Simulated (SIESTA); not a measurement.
Cu3O2:

```
Cu O
1.0
    -2.02298    2.02298    3.67362
     2.02298   -2.02298    3.67362
     2.02298    2.02298   -3.67362
Cu O
3 2
Direct
  0.00000 0.00000 0.00000
  0.75000 0.25000 0.50000
  0.25000 0.75000 0.50000
  0.50000 0.00000 0.50000
  0.00000 0.50000 0.50000
```

The cell comes from a database or a generator and needn't be the stable form of this composition.

Base run:

| Quantity | Value |
| --- | --- |
| Program | SIESTA 5.4.2 |
| Functional | PBEsol |
| Potentials or basis | PseudoDojo 0.4 standard (PBEsol files) |
| Basis | DZP (energy shift 0.003 Ry; two zetas on semicore shells) |
| Grid cutoff | 800 Ry |
| Energy shift | 0.003 Ry |
| k mesh | 7 × 7 × 7 |
| Occupations | fermi-dirac, width 0.05 eV |
| Spin | no spin polarisation |
| Hubbard terms | Cu d U = 4 eV |

Its results: band gap on the k mesh none (metal or under the smearing width); pressure -4.0 GPa.

Problem. The run is repeated on the same cell with these changes: hubbard terms from Cu d U = 4 eV to none. What comes out?

Solution. Band gap on the k mesh none (metal or under the smearing width); pressure -4.9 GPa.

Caveats: short orbitals over semicore shells can move pressures by several GPa; the basis of atomic orbitals isn't converged, which shifts pressures, moduli and gaps; an odd number of electrons without spin polarisation forces a metal; a magnetic or distorted state may lie lower; the run has no spin polarisation; U without spin polarisation on a metal has little footing (some runs); semilocal functionals often make such compounds metallic where correlation or magnetic order opens a gap, which also shifts bond lengths (some runs).

Of two timed runs behind this (inputs of 5 atoms), the shorter took 63 s of wall time and the longer 3.4 min, on one thread of Arm Neoverse V2. Launch command: `siesta < Cu3O2.fdf > Cu3O2.out 2>&1`. The hosts were shared, so the times are rough.
